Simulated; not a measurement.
**CdS2: a trial structure relaxed**

Aim: relax CdS2 from this start, structure listed in a database for this formula (Pa-3, No. 205), and see where it ends.

Method: DFT PBE, scalar-relativistic, plane waves, PAW.

### Step 1. Starting point

The structure is cubic, space group Pa-3 (No. 205). The conventional cell has a = 6.353 Å, b = 6.353 Å, c = 6.353 Å, α = 90.00°, β = 90.00°, γ = 90.00°. Cd (site symmetry -3) has 6 S at 2.71 Å as nearest neighbours. S (site symmetry 3) has 1 S at 2.07 Å and 3 Cd at 2.71 Å as nearest neighbours.

Coordinates:

```cif
data_structure
_symmetry_space_group_name_H-M 'Pa-3'
_symmetry_Int_Tables_number 205
_cell_length_a 6.3535
_cell_length_b 6.3535
_cell_length_c 6.3535
_cell_angle_alpha 90.000
_cell_angle_beta 90.000
_cell_angle_gamma 90.000
_cell_volume 256.47
loop_
_atom_site_label
_atom_site_type_symbol
_atom_site_symmetry_multiplicity
_atom_site_Wyckoff_symbol
_atom_site_fract_x
_atom_site_fract_y
_atom_site_fract_z
_atom_site_occupancy
Cd1 Cd 4 a 0.50000 0.50000 0.00000 1
S1 S 8 c 0.09419 0.90581 0.40581 1
```

### Step 2. Probe: one point at the start

Input file input.yaml:

```yaml
crystal:
  lattice:
    - [6.35345105, 0.0, 0.0]
    - [0.0, 6.35345105, 0.0]
    - [0.0, 0.0, 6.35345105]
  atoms:
    - { symbol: Cd, position: [0.5, 0.5, 0.0] }
    - { symbol: Cd, position: [0.5, 0.0, 0.5] }
    - { symbol: Cd, position: [0.0, 0.5, 0.5] }
    - { symbol: Cd, position: [0.0, 0.0, 0.0] }
    - { symbol: S, position: [0.09419376, 0.90580624, 0.40580624] }
    - { symbol: S, position: [0.90580624, 0.40580624, 0.09419376] }
    - { symbol: S, position: [0.40580624, 0.09419376, 0.90580624] }
    - { symbol: S, position: [0.59419376, 0.59419376, 0.59419376] }
    - { symbol: S, position: [0.90580624, 0.09419376, 0.59419376] }
    - { symbol: S, position: [0.09419376, 0.59419376, 0.90580624] }
    - { symbol: S, position: [0.59419376, 0.90580624, 0.09419376] }
    - { symbol: S, position: [0.40580624, 0.40580624, 0.40580624] }
basis:
  ecutwfc: 420
kpoints:
  mp_grid: { grid: [4, 4, 4] }
hamiltonian:
  xc: pbe
scf:
  occupations: { method: gaussian, width: 0.1 }
  lower_state_search: "off"
output:
  forces: true
  stress: true
  eigenvalues: true
```

The run is started by

```
dft run input.yaml --threads 1 --pin off --max-ram 2560MiB --backend cpu --events-out ev --progress --plain --runs-dir out
```

Log, cut to the lines that bear on the results:

```text
Warning: RAYON_NUM_THREADS=1 ignored (pool sized by the plan → 1); use --threads N
[...]
Pseudopotentials: kind: paw
Pseudopotential: Cd, paw, valence charge 20, recommended cutoff 420 eV (normal), Cd.paw
Pseudopotential: S, paw, valence charge 6, recommended cutoff 420 eV (normal), S.paw
Functional definition: PBE
[...]
Crystal: 12 atoms, lattice volume = 256.466 Å³
Basis set: ecut = 420 eV, 4945 PW (Γ), exchange–correlation on 90×90×90 points (8 copies of the dense FFT grid, shifted against one another)
Bands: 77, of which v1, the nominal top of the filled ones, is band 64 counted from 1 (63 counted from 0)
Symmetry: 24 space group operations
Space group: Pa-3 (ITA 205), of the structure as read, at distance tolerance 6.4e-5 Å
[...]
E sigma→0 (E₀):  -40238.338035 eV
Fermi energy:    9.089746 eV
[...]
--- Forces (eV/Å), atoms counted from 1 ---
  atom   1  Cd     0.00000000    -0.00000000     0.00000000
  atom   2  Cd     0.00000000    -0.00000000     0.00000000
  atom   3  Cd     0.00000000    -0.00000000     0.00000000
  atom   4  Cd     0.00000000    -0.00000000     0.00000000
  atom   5  S      0.13931367    -0.13931367    -0.13931367
  atom   6  S     -0.13931367    -0.13931367     0.13931367
  atom   7  S     -0.13931367     0.13931367    -0.13931367
  atom   8  S      0.13931367     0.13931367     0.13931367
[...]
--- Stress (GPa, compression-positive) ---
        1.688421       0.000000       0.000000
        0.000000       1.688421       0.000000
        0.000000       0.000000       1.688421
  P = ⅓ Tr σ = 1.6884 GPa (16.884 kbar)
--- Band table (eV; the first three rows and the last of 11) ---
[...]
```

Run time: 12 s. Hardware: 1 thread of Arm Neoverse V1, shared host; peak memory 0.54 GiB.

Read-out: pressure 1.7 GPa, largest force 0.24 eV/Å, gap on this mesh 1.24 eV.

(Part 1 of 3 ends here.)
